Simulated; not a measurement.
# AlGaAs₂: a line through an energy map

How does the energy of AlGaAs2 (R3m, No. 160; 4 atoms in the cell) vary with equal normal strain along x and y, at engineering shear strain xy = −5.3 %?

Method: DFT LDA, scalar-relativistic, plane waves, PAW.

**1. The system as given**

Symmetry: R3m, No. 160, trigonal system. The conventional cell has a = 3.972 Å, b = 3.972 Å, c = 19.456 Å, α = 90.00°, β = 90.00°, γ = 120.00°. Around Al (site symmetry 3m) lie 4 As at 2.43 to 2.44 Å. Ga (site symmetry 3m) has 4 As at 2.43 Å as nearest neighbours. Around As (site symmetry 3m) lie 3 Ga at 2.43 Å and 1 Al at 2.44 Å. As (site symmetry 3m) is surrounded by 1 Ga at 2.43 Å and 3 Al at 2.43 Å.

Structure file:

```cif
data_structure
_symmetry_space_group_name_H-M 'P 1'
_symmetry_Int_Tables_number 1
_cell_length_a 6.8789
_cell_length_b 6.8789
_cell_length_c 6.8789
_cell_angle_alpha 33.561
_cell_angle_beta 33.561
_cell_angle_gamma 33.561
_cell_volume 88.61
loop_
_atom_site_label
_atom_site_type_symbol
_atom_site_fract_x
_atom_site_fract_y
_atom_site_fract_z
_atom_site_occupancy
Al1 Al 0.99973 0.99973 0.99973 1
Ga1 Ga 0.50018 0.50018 0.50018 1
As1 As 0.12507 0.12507 0.12507 1
As2 As 0.62502 0.62502 0.62502 1
```

It goes back to an entry of the Materials Project, which need not be the stable form.

This cell was relaxed beforehand with the same method: volume 22.15 Å³/atom, gap on the mesh 0.86 eV.

**2. What is varied**

The energy is mapped over two homogeneous strains; x, y and z are the crystal's own axes (z along the conventional c), which in the input's Cartesian frame point along (-0.50, 0.87, 0.00), (0.87, 0.50, 0.00), (0.00, 0.00, -1.00).

- engineering shear strain xy: 7 values from −8.0 to 8.0 %
- equal normal strain along x and y: 7 values from −4.00 to 4.00 %

Nothing else is relaxed (fractional coordinates fixed). Energies count from the relaxed crystal. Points are written as (first, second).

**3. The run at (−5.3 %, −4.00 %)**

Contents of input.yaml:

```yaml
crystal:
  lattice:
    - [1.937082805, 1.0478073377, 6.4854579045]
    - [-1.9676396198, 1.1007332936, 6.4854579045]
    - [0.0305568149, -2.1485406313, 6.4854579045]
  atoms:
    - { symbol: Al, position: [0.9997302793, 0.9997302793, 0.9997302793] }
    - { symbol: Ga, position: [0.5001818167, 0.5001818167, 0.5001818167] }
    - { symbol: As, position: [0.125065626, 0.125065626, 0.125065626] }
    - { symbol: As, position: [0.625023278, 0.625023278, 0.625023278] }
basis:
  ecutwfc: 420
kpoints:
  mp_grid: { grid: [9, 9, 9] }
hamiltonian:
  xc: lda
scf:
  occupations: { method: gaussian, width: 0.05 }
output:
  forces: true
  stress: true
  eigenvalues: true
```

Run with:

```bash
dft run input.yaml --threads 1 --pin off --max-ram 2048MiB --backend cpu --events-out ev --progress --plain --runs-dir out
```

Log, cut to the lines that bear on the results:

```text
Warning: RAYON_NUM_THREADS=1 ignored (pool sized by the plan → 1); use --threads N
[...]
Pseudopotentials: kind: paw
Pseudopotential: Al, paw, valence charge 3, recommended cutoff 420 eV (normal), Al.paw
Pseudopotential: Ga, paw, valence charge 13, recommended cutoff 420 eV (normal), Ga.paw
Pseudopotential: As, paw, valence charge 15, recommended cutoff 420 eV (normal), As.paw
Functional definition: SPW92
[...]
Crystal: 4 atoms, lattice volume = 81.598 Å³
Basis set: ecut = 420 eV, 1601 PW (Γ), FFT grids on a1−a3, a2−a3, a3
Bands: 28, of which v1, the nominal top of the filled ones, is band 23 counted from 1 (22 counted from 0)
Symmetry: 1 space group operations
Space group: P1 (ITA 1), of the structure as read, at distance tolerance 4.3e-5 Å
k-points: 365 of 729 (time reversal used)
[...]
SCF iter   1: F=—  HF=-13768.503802 eV  |F-HF|=—  |Δ(HF+E_count)|=         —  Δρ=4.68e-3  dr2=1.19e-2  ethr=1.77e-3  ⟨swp⟩=6.3  Hψ=46799  notcnv=0
[...]
SCF iter   7: F=-13768.499177 eV  HF=-13768.499177 eV  |F-HF|=1.37e-8  |Δ(HF+E_count)|=   1.85e-8  Δρ=4.35e-6  dr2=2.01e-8  ethr=2.17e-10  ⟨swp⟩=5.1  Hψ=41125  notcnv=0
[...]
SCF converged after 7 iterations
Free energy (F): -13768.499177 eV
[...]
E sigma→0 (E₀):  -13768.499177 eV
Fermi energy:    8.956633 eV
[...]
--- Forces (eV/Å), atoms counted from 1 ---
  atom   1  Al    -0.26495927     0.54710446     0.52481692
  atom   2  Ga    -0.23412595     0.49339577     0.48065935
  atom   3  As     0.23532145    -0.49648829    -0.46042661
  atom   4  As     0.26376805    -0.54401529    -0.54506102
[...]
--- Stress (GPa, compression-positive) ---
        6.607828       2.250292      -0.907081
        2.250292      14.676854       1.884516
       -0.907081       1.884516       2.306379
  P = ⅓ Tr σ = 7.8637 GPa (78.637 kbar)
--- Band table (eV; the first three rows and the last of 365) ---
  k-point 0: bands = ["-26.7602", "-26.7563", "-26.7378", "-26.7354", "-26.7301", "-26.5593", "-26.5475", "-26.5439", "-26.5219", "-26.5217", "-6.6064", "-6.5440", "-6.5386", "-6.4472", "-6.4457", "-4.7467", "-3.0239", "1.6660", "7.2702", "7.5597", "8.1498", "8.2755", "8.5564", "9.7472", [...]
[...]
```

Run time: 36 s. Hardware: 1 thread of Intel Xeon 6975P-C (Granite Rapids), shared host; peak memory 0.87 GiB.

On the map this point reads 68.5 meV/atom.

**4. Grid point (−5.3 %, −2.67 %)**

input.yaml, as its differences from that of step 3:

```diff
@@ -2,5 +2,5 @@
   lattice:
-    - [1.937082805, 1.0478073377, 6.4854579045]
-    - [-1.9676396198, 1.1007332936, 6.4854579045]
-    - [0.0305568149, -2.1485406313, 6.4854579045]
+    - [1.9634961338, 1.0630570802, 6.4854579045]
+    - [-1.9940529486, 1.1159830361, 6.4854579045]
+    - [0.0305568149, -2.1790401163, 6.4854579045]
   atoms:
@@ -22 +22,5 @@
   eigenvalues: true
+  write_density: true
+  write_potential: true
+  elf: true
+  volumetric_format: npy
```

Run with:

```bash
dft run input.yaml --threads 1 --pin off --max-ram 2048MiB --backend cpu --events-out ev --progress --plain --runs-dir out
```

Log:

```text
Warning: RAYON_NUM_THREADS=1 ignored (pool sized by the plan → 1); use --threads N
basis.fft_grid_basis auto: the FFT boxes are laid along the combinations [[1, -1, 0], [1, 0, 0], [-1, 0, 1]] of the cell's own vectors, 3.958, 6.859 and 3.775 Å long. The dense box has 27×48×27 points. Along the cell's own vectors, as sized, it would have 48×48×48, 3.16 times as many. basis.fft_grid_basis: typed keeps the cell's own vectors: state it where this run's energies or levels are differenced outside the engine with another run's, or held beside a run that keeps those vectors. Those combinations have planes normal to reciprocal vector 3, as the cell's own vectors have. Each planar average written beside output.write_density, output.write_potential has a row for each plane of the box: 27. The volumetric files lie along those combinations, not along the cell's own vectors: a cube or XSF file states them, and fields.json those of NumPy files.
Engine: dft, x86_64-unknown-linux-gnu
Pseudopotentials: kind: paw
Pseudopotential: Al, paw, valence charge 3, recommended cutoff 420 eV (normal), Al.paw
Pseudopotential: Ga, paw, valence charge 13, recommended cutoff 420 eV (normal), Ga.paw
Pseudopotential: As, paw, valence charge 15, recommended cutoff 420 eV (normal), As.paw
Functional definition: SPW92
  exchange = slater_x
  correlation = pw_c
Crystal: 4 atoms, lattice volume = 83.877 Å³
Basis set: ecut = 420 eV, 1653 PW (Γ), FFT grids on a1−a2, a1, −a1+a3
Bands: 28, of which v1, the nominal top of the filled ones, is band 23 counted from 1 (22 counted from 0)
Symmetry: 1 space group operations
Space group: P1 (ITA 1), of the structure as read, at distance tolerance 4.4e-5 Å
k-points: 365 of 729 (time reversal used)
Non-local potential: Al, projectors of the file, l = 0: 2, l = 1: 2, l = 2: 1
Non-local potential: Ga, projectors of the file, l = 0: 2, l = 1: 2, l = 2: 3, l = 3: 1
Non-local potential: As, projectors of the file, l = 0: 2, l = 1: 2, l = 2: 3, l = 3: 1
PAW form: soft (Blöchl's): semilocal exchange-correlation on the pseudo side does not see the compensation charge
PAW frozen core: Al, regenerated for the run's functional, and the local potential with it (the file was generated under x = pbe(κ = 0.804, μ = 0.2195149727645171), c = pbe(β = 0.06672455060314922))
PAW frozen core: Ga, regenerated for the run's functional, and the local potential with it (the file was generated under x = pbe(κ = 0.804, μ = 0.2195149727645171), c = pbe(β = 0.06672455060314922))
PAW frozen core: As, regenerated for the run's functional, and the local potential with it (the file was generated under x = pbe(κ = 0.804, μ = 0.2195149727645171), c = pbe(β = 0.06672455060314922))
PAW one-centre angular grid: Al, 110 points (default); XC on 64 Gauss nodes
PAW one-centre angular grid: Ga, 590 points (default); XC on 64 Gauss nodes
PAW one-centre angular grid: As, 590 points (default); XC on 64 Gauss nodes
Initial density: superposition of atomic densities (neutral atoms: chi_scale 0, normalization atom), corrected by the library's trained network
Initial wavefunctions: pseudopotential atomic-orbital guess
Functional: x = slater, c = lda
SCF iter   1: F=—  HF=-13768.628525 eV  |F-HF|=—  |Δ(HF+E_count)|=         —  Δρ=4.63e-3  dr2=1.28e-2  ethr=1.77e-3  ⟨swp⟩=6.2  Hψ=46025  notcnv=0
preconditioner: auto → Resta (q_TF=auto, 2.468 Å⁻¹)  ε∞=3.6  [insulator: Δε(μ)=0.881 eV  Ē_g=12.885 eV  σ=0.050 eV  W_gap=1.00  n_scr=24 (ndim 8)  ℏωp=20.7 eV  f_vac=0.024  D(μ)=0.00/eV (n_scr^D=0)  ε∞_Penn≈3.6]
SCF iter   2: F=—  HF=-13768.624096 eV  |F-HF|=—  |Δ(HF+E_count)|=   4.43e-3  Δρ=2.51e-3  dr2=3.27e-3  ethr=2.78e-5  ⟨swp⟩=1.3  Hψ=15332  notcnv=0  defer=3
SCF iter   3: F=—  HF=-13768.623483 eV  |F-HF|=—  |Δ(HF+E_count)|=   6.13e-4  Δρ=4.84e-4  dr2=1.71e-4  ethr=7.11e-6  ⟨swp⟩=2.0  Hψ=11294  notcnv=0  defer=3
SCF iter   4: F=—  HF=-13768.623471 eV  |F-HF|=—  |Δ(HF+E_count)|=   1.23e-5  Δρ=9.92e-5  dr2=8.27e-6  ethr=3.71e-7  ⟨swp⟩=2.3  Hψ=18237  notcnv=0  defer=3
SCF iter   5: F=—  HF=-13768.623472 eV  |F-HF|=—  |Δ(HF+E_count)|=   8.48e-7  Δρ=3.17e-5  dr2=1.31e-6  ethr=1.80e-8  ⟨swp⟩=2.0  Hψ=18295  notcnv=0  defer=43
SCF iter   6: F=-13768.623471 eV  HF=-13768.623471 eV  |F-HF|=3.04e-8  |Δ(HF+E_count)|=   1.07e-6  Δρ=1.02e-5  dr2=9.31e-8  ethr=2.17e-10  ⟨swp⟩=10.2  Hψ=79225  notcnv=0
SCF 1 converged in 6 iterations: F = -13768.623471 eV  dr2 = 9.31e-8
SCF converged after 6 iterations
Free energy (F): -13768.623471 eV
Harris-Foulkes:  -13768.623471 eV  (|F-HF|=3.04e-8)
Internal energy: -13768.623471 eV  (E = F + TS)
E sigma→0 (E₀):  -13768.623471 eV
Fermi energy:    8.588966 eV
--- Per-component energies (eV) ---
  E_band       = -564.316937
  E_kinetic    = 352.168014
  E_local      = -6258.911679  (includes V_loc(G=0)·N_el)
  E_nonlocal   = -892.277810
  E_hartree    = 3224.889206
  E_xc         = -268.636319
  E_vxc        = -250.395146  (∫ρ·V_xc dr)
  E_paw        = -5864.086113  (= ΣΔE_a)
  E_vpaw       = 35.309878  (= ΣTr[D̂ρ^β])
  E_aug_tail   = -0.000114  (compensation charges beyond the density's cutoff)
  E_ewald      = -4067.703311
  E_core_change = 5.934657  (= ΣΔE_core)
  E_smearing   = -0.000000  (= −TS)
  E_closure    = 0.000000  (closes the sum)
  Σ components = -13768.623471   (vs F -13768.623471, Δ=0.00e0)
--- Forces (eV/Å), atoms counted from 1 ---
  atom   1  Al    -0.22522880     0.47226916     0.33101301
  atom   2  Ga    -0.19465137     0.41884104     0.30216705
  atom   3  As     0.19595364    -0.42210348    -0.28832324
  atom   4  As     0.22392746    -0.46900809    -0.34487915
  max |Σ_I F_I| component: 2.23e-5 eV/Å
--- Stress (GPa, compression-positive) ---
        3.064809       2.029568      -0.762304
        2.029568      10.333440       1.602234
       -0.762305       1.602235       1.427907
  P = ⅓ Tr σ = 4.9421 GPa (49.421 kbar)
--- Band table (eV; the first three rows and the last of 365) ---
  k-point 0: bands = ["-27.0983", "-27.0950", "-27.0755", "-27.0737", "-27.0689", "-26.9104", "-26.8989", "-26.8947", "-26.8748", "-26.8745", "-6.9147", "-6.8550", "-6.8505", "-6.7681", "-6.7665", "-4.9161", "-3.2100", "1.4430", "6.8752", "7.1410", "7.8330", "7.8970", "8.1473", "9.1886", "10.2084", "11.6340", "12.0337", "12.4424"]
  k-point 1: bands = ["-27.0983", "-27.0947", "-27.0754", "-27.0737", "-27.0690", "-26.9103", "-26.8989", "-26.8948", "-26.8748", "-26.8742", "-6.9178", "-6.8583", "-6.8456", "-6.7708", "-6.7663", "-4.7685", "-3.1081", "1.5609", "6.1137", "6.6928", "6.8437", "7.5472", "7.6758", "10.1110", "10.8303", "11.5974", "12.4472", "12.7104"]
  k-point 2: bands = ["-27.0985", "-27.0940", "-27.0751", "-27.0735", "-27.0692", "-26.9099", "-26.8989", "-26.8950", "-26.8748", "-26.8734", "-6.9335", "-6.8579", "-6.8332", "-6.7774", "-6.7648", "-4.3429", "-2.8327", "1.8378", "4.6240", "5.1400", "6.2533", "6.8401", "7.1137", "10.4219", "10.9539", "11.4258", "13.3485", "13.6009"]
  k-point 364: bands = ["-27.0981", "-27.0935", "-27.0748", "-27.0731", "-27.0694", "-26.9093", "-26.8991", "-26.8953", "-26.8750", "-26.8720", "-6.9672", "-6.8426", "-6.8214", "-6.7856", "-6.7578", "-2.9792", "-2.6947", "1.4825", "2.5217", "4.6160", "5.0555", "5.8740", "6.2674", "10.0732", "10.5570", "11.5078", "13.2630", "14.3492"]
```

Run time: 50 s. Hardware: 1 thread of Intel Xeon 6975P-C (Granite Rapids), shared host; peak memory 0.88 GiB.

Density in a lattice plane of the grid's cell (edges 3.96 and 3.77 Å, at 0.375 of the third edge), which holds As.

Ten even steps from '0' (0.03 e/Å³) to '9' (28.45 e/Å³):
```
000000000000000000111000
000000000000000000000000
000000000000000000000000
000000000000000000000000
000000000000000000000000
000000000000000000000000
000000000000000000000000
000000000000000000000000
000000000000000000000000
000000000000000000000000
000000000000000000000000
000000000000000000000000
000000000000000000000000
100000000000000000000011
210000000000000000001233
310000000000000000014665
210000000000000000147996
100000000000000001269974
000000000000000001357641
000000000000000001233210
```
Columns run along the first of these edges and rows up along the second, over one cell in 24 and 20 even steps from the bottom left corner. Atoms in the plane (fractional): As at (0.87, 0.13).

ELF in the same plane.

Values, 12 rows by 12 columns:
```
0.57 0.40 0.17 0.06 0.09 0.25 0.49 0.60 0.64 0.60 0.60 0.62
0.40 0.16 0.05 0.03 0.08 0.24 0.51 0.65 0.71 0.72 0.69 0.60
0.16 0.06 0.04 0.04 0.10 0.26 0.49 0.63 0.67 0.67 0.58 0.39
0.13 0.10 0.10 0.11 0.17 0.28 0.38 0.41 0.42 0.41 0.35 0.22
0.29 0.31 0.31 0.29 0.28 0.28 0.28 0.28 0.28 0.28 0.29 0.28
0.54 0.54 0.55 0.50 0.36 0.27 0.27 0.27 0.27 0.32 0.46 0.53
0.62 0.63 0.67 0.64 0.38 0.27 0.26 0.27 0.32 0.54 0.67 0.64
0.56 0.65 0.72 0.67 0.38 0.27 0.26 0.32 0.53 0.72 0.68 0.59
0.36 0.62 0.72 0.65 0.37 0.27 0.30 0.51 0.71 0.69 0.47 0.30
0.30 0.63 0.69 0.57 0.34 0.30 0.44 0.66 0.68 0.49 0.21 0.19
0.48 0.63 0.60 0.39 0.24 0.29 0.51 0.63 0.59 0.30 0.18 0.22
0.61 0.58 0.41 0.18 0.13 0.26 0.50 0.58 0.56 0.35 0.28 0.46
```
Columns run along the first of these edges and rows up along the second, over one cell in 12 and 12 even steps from the bottom left corner. Atoms in the plane (fractional): As at (0.87, 0.13).

Both are smooth fields of the valence electrons: close to the nuclei they are not physical.

The highest ELF values outside the cores: 0.92 on the Al–As line, 1.0 Å from Al; 0.77 on the As–Ga line, 1.1 Å from As.

On the map this point reads 37.4 meV/atom.

**5. The run at (−5.3 %, −1.33 %)**

input.yaml, as its differences from that of step 4:

```diff
@@ -2,5 +2,5 @@
   lattice:
-    - [1.9634961338, 1.0630570802, 6.4854579045]
-    - [-1.9940529486, 1.1159830361, 6.4854579045]
-    - [0.0305568149, -2.1790401163, 6.4854579045]
+    - [1.9901080591, 1.0784214824, 6.4854579045]
+    - [-2.0206648739, 1.1313474383, 6.4854579045]
+    - [0.0305568149, -2.2097689208, 6.4854579045]
   atoms:
@@ -22,5 +22 @@
   eigenvalues: true
-  write_density: true
-  write_potential: true
-  elf: true
-  volumetric_format: npy
```

Run with:

```bash
dft run input.yaml --threads 1 --pin off --max-ram 2048MiB --backend cpu --events-out ev --progress --plain --runs-dir out
```

Log, cut to the lines that bear on the results:

```text
Warning: RAYON_NUM_THREADS=1 ignored (pool sized by the plan → 1); use --threads N
[...]
Pseudopotentials: kind: paw
Pseudopotential: Al, paw, valence charge 3, recommended cutoff 420 eV (normal), Al.paw
Pseudopotential: Ga, paw, valence charge 13, recommended cutoff 420 eV (normal), Ga.paw
Pseudopotential: As, paw, valence charge 15, recommended cutoff 420 eV (normal), As.paw
Functional definition: SPW92
[...]
Crystal: 4 atoms, lattice volume = 86.204 Å³
Basis set: ecut = 420 eV, 1695 PW (Γ), FFT grids on a1−a3, a2−a3, a3
Bands: 28, of which v1, the nominal top of the filled ones, is band 23 counted from 1 (22 counted from 0)
Symmetry: 1 space group operations
Space group: P1 (ITA 1), of the structure as read, at distance tolerance 4.4e-5 Å
k-points: 365 of 729 (time reversal used)
[...]
SCF iter   1: F=—  HF=-13768.702235 eV  |F-HF|=—  |Δ(HF+E_count)|=         —  Δρ=4.57e-3  dr2=1.38e-2  ethr=1.77e-3  ⟨swp⟩=6.2  Hψ=45144  notcnv=0
[...]
SCF iter   7: F=-13768.696679 eV  HF=-13768.696679 eV  |F-HF|=1.90e-8  |Δ(HF+E_count)|=   9.62e-9  Δρ=4.08e-6  dr2=1.80e-8  ethr=2.17e-10  ⟨swp⟩=5.0  Hψ=39780  notcnv=0
[...]
SCF converged after 7 iterations
Free energy (F): -13768.696679 eV
[...]
E sigma→0 (E₀):  -13768.696679 eV
Fermi energy:    8.195383 eV
[...]
--- Forces (eV/Å), atoms counted from 1 ---
  atom   1  Al    -0.18895335     0.40380693     0.16464771
  atom   2  Ga    -0.15893505     0.35122132     0.14976679
  atom   3  As     0.16038999    -0.35470872    -0.14206537
  atom   4  As     0.18750111    -0.40032476    -0.17235234
[...]
--- Stress (GPa, compression-positive) ---
       -0.009605       1.827530      -0.635703
        1.827530       6.526527       1.354366
       -0.635702       1.354366       0.671199
  P = ⅓ Tr σ = 2.3960 GPa (23.960 kbar)
--- Band table (eV; the first three rows and the last of 365) ---
[... band rows left out ...]
[...]
```

It took 37 s on 1 thread of Intel Xeon 6975P-C (Granite Rapids), shared host; peak memory 0.88 GiB.

On the map this point reads 19.1 meV/atom.

(Part 1 of 2 ends here.)
